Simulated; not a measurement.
# LiNbO2: Sn on a Nb site

Aim: put Sn on a Nb site into a supercell of LiNbO2 (P6_3/mmc host), relax it, and see where its spin, its levels and any extra charge sit.

Computed with an electronic-structure code (DFT PBE, scalar-relativistic, plane waves, PAW, unless a step's input says otherwise).

## Step 1: The system as given

The structure is hexagonal, space group P6_3/mmc (No. 194). Conventional cell: a = 2.921 Å, b = 2.921 Å, c = 10.459 Å, α = 90.00°, β = 90.00°, γ = 120.00°. Li (site symmetry -3m) has 6 O at 2.16 Å in its first shell of neighbours. Around Nb (site symmetry -6m2) lie 6 O at 2.11 Å. O (site symmetry 3m) is surrounded by 3 Nb at 2.11 Å and 3 Li at 2.16 Å.

Structure file:

```
Li Nb O
1.0
     5.84200    0.00000    0.00000
    -2.92100    5.05932    0.00000
     0.00000    0.00000   10.45900
Li Nb O
8 8 16
Direct
  0.00000 0.00000 0.00000
  0.00000 0.50000 0.00000
  0.50000 0.00000 0.00000
  0.50000 0.50000 0.00000
  0.00000 0.00000 0.50000
  0.00000 0.50000 0.50000
  0.50000 0.00000 0.50000
  0.50000 0.50000 0.50000
  0.16667 0.33333 0.75000
  0.16667 0.83333 0.75000
  0.66667 0.33333 0.75000
  0.66667 0.83333 0.75000
  0.33333 0.16667 0.25000
  0.33333 0.66667 0.25000
  0.83333 0.16667 0.25000
  0.83333 0.66667 0.25000
  0.16667 0.33333 0.12850
  0.16667 0.83333 0.12850
  0.66667 0.33333 0.12850
  0.66667 0.83333 0.12850
  0.33333 0.16667 0.62850
  0.33333 0.66667 0.62850
  0.83333 0.16667 0.62850
  0.83333 0.66667 0.62850
  0.16667 0.33333 0.37150
  0.16667 0.83333 0.37150
  0.66667 0.33333 0.37150
  0.66667 0.83333 0.37150
  0.33333 0.16667 0.87150
  0.33333 0.66667 0.87150
  0.83333 0.16667 0.87150
  0.83333 0.66667 0.87150
```

The runs take a perfect supercell of 32 atoms; the defect goes to fractional position (0.167, 0.333, 0.750).

## Step 2: The perfect supercell

File input.yaml:

```yaml
crystal:
  lattice:
    - [5.842, 0.0, 0.0]
    - [-2.921, 5.05932, 0.0]
    - [0.0, 0.0, 10.459]
  atoms:
    - { symbol: Li, position: [0.0, 0.0, 0.0] }
    - { symbol: Li, position: [0.0, 0.5, 0.0] }
    - { symbol: Li, position: [0.5, 0.0, 0.0] }
    - { symbol: Li, position: [0.5, 0.5, 0.0] }
    - { symbol: Li, position: [0.0, 0.0, 0.5] }
    - { symbol: Li, position: [0.0, 0.5, 0.5] }
    - { symbol: Li, position: [0.5, 0.0, 0.5] }
    - { symbol: Li, position: [0.5, 0.5, 0.5] }
    - { symbol: Nb, position: [0.166667, 0.333333, 0.75] }
    - { symbol: Nb, position: [0.166667, 0.833333, 0.75] }
    - { symbol: Nb, position: [0.666667, 0.333333, 0.75] }
    - { symbol: Nb, position: [0.666667, 0.833333, 0.75] }
    - { symbol: Nb, position: [0.333333, 0.166667, 0.25] }
    - { symbol: Nb, position: [0.333333, 0.666667, 0.25] }
    - { symbol: Nb, position: [0.833333, 0.166667, 0.25] }
    - { symbol: Nb, position: [0.833333, 0.666667, 0.25] }
    - { symbol: O, position: [0.166667, 0.333333, 0.1285] }
    - { symbol: O, position: [0.166667, 0.833333, 0.1285] }
    - { symbol: O, position: [0.666667, 0.333333, 0.1285] }
    - { symbol: O, position: [0.666667, 0.833333, 0.1285] }
    - { symbol: O, position: [0.333333, 0.166667, 0.6285] }
    - { symbol: O, position: [0.333333, 0.666667, 0.6285] }
    - { symbol: O, position: [0.833333, 0.166667, 0.6285] }
    - { symbol: O, position: [0.833333, 0.666667, 0.6285] }
    - { symbol: O, position: [0.166667, 0.333333, 0.3715] }
    - { symbol: O, position: [0.166667, 0.833333, 0.3715] }
    - { symbol: O, position: [0.666667, 0.333333, 0.3715] }
    - { symbol: O, position: [0.666667, 0.833333, 0.3715] }
    - { symbol: O, position: [0.333333, 0.166667, 0.8715] }
    - { symbol: O, position: [0.333333, 0.666667, 0.8715] }
    - { symbol: O, position: [0.833333, 0.166667, 0.8715] }
    - { symbol: O, position: [0.833333, 0.666667, 0.8715] }
basis:
  ecutwfc: 420
  fft_grid_basis: typed
kpoints:
  mp_grid: { grid: [3, 3, 1] }
hamiltonian:
  xc: pbe
  pseudopotentials: { kind: paw }
scf:
  occupations: { method: gaussian, width: 0.05 }
output:
  forces: true
  stress: false
  eigenvalues: true
  bader: false
  write_density: true
  volumetric_format: npy
```

Run with:

```console
$ dft run input.yaml --threads 4 --pin off --max-ram 10240MiB --backend cpu --events-out ev --progress --plain --runs-dir out
```

The program printed, shortened:

```text
Warning: the atoms were moved onto the symmetric positions of the space group found under crystal.symmetry.tolerance 1.0e-5 (fractional; no operation is sought that the atoms, as they stand in a round, miss by more than twice it, and no atom is moved by as much as it), and the run uses [...]
Warning: RAYON_NUM_THREADS=4 ignored (pool sized by the plan → 4); use --threads N
[...]
Pseudopotentials: kind: paw
Pseudopotential: Li, paw, valence charge 3, recommended cutoff 420 eV (normal), Li.paw
Pseudopotential: Nb, paw, valence charge 13, recommended cutoff 420 eV (normal), Nb.paw
Pseudopotential: O, paw, valence charge 6, recommended cutoff 420 eV (normal), O.paw
Functional definition: PBE
[...]
Crystal: 32 atoms, lattice volume = 309.132 Å³
[...]
k-points: 3 of 9
[...]
SCF iter   1: F=—  HF=-47171.121037 eV  |F-HF|=—  |Δ(HF+E_count)|=         —  Δρ=8.80e-3  dr2=1.03e-1  ethr=1.77e-3  ⟨swp⟩=5.7  Hψ=1737  notcnv=0
[...]
SCF iter   7: F=-47171.132593 eV  HF=-47171.132593 eV  |F-HF|=1.11e-9  |Δ(HF+E_count)|=   2.99e-8  Δρ=1.39e-6  dr2=5.90e-9  ethr=4.46e-11  ⟨swp⟩=9.3  Hψ=1495  notcnv=0
[...]
SCF converged after 7 iterations
Free energy (F): -47171.132593 eV
[...]
E sigma→0 (E₀):  -47171.132593 eV
Fermi energy:    14.562913 eV
[...]
--- Forces (eV/Å), atoms counted from 1 ---
  atom   1  Li     0.00000000     0.00000000     0.00000000
  atom   2  Li     0.00000000    -0.00000000     0.00000000
  atom   3  Li     0.00000000     0.00000000     0.00000000
  atom   4  Li     0.00000000     0.00000000     0.00000000
  atom   5  Li     0.00000000     0.00000000     0.00000000
  atom   6  Li     0.00000000     0.00000000     0.00000000
  atom   7  Li     0.00000000    -0.00000000     0.00000000
  atom   8  Li     0.00000000     0.00000000     0.00000000
[...]
--- Band table (eV) ---
[...]
```

Wall time 1.3 s (4 threads of Intel Xeon 6975P-C (Granite Rapids), shared host); peak memory 0.92 GiB.

[end of part 1 of 4]
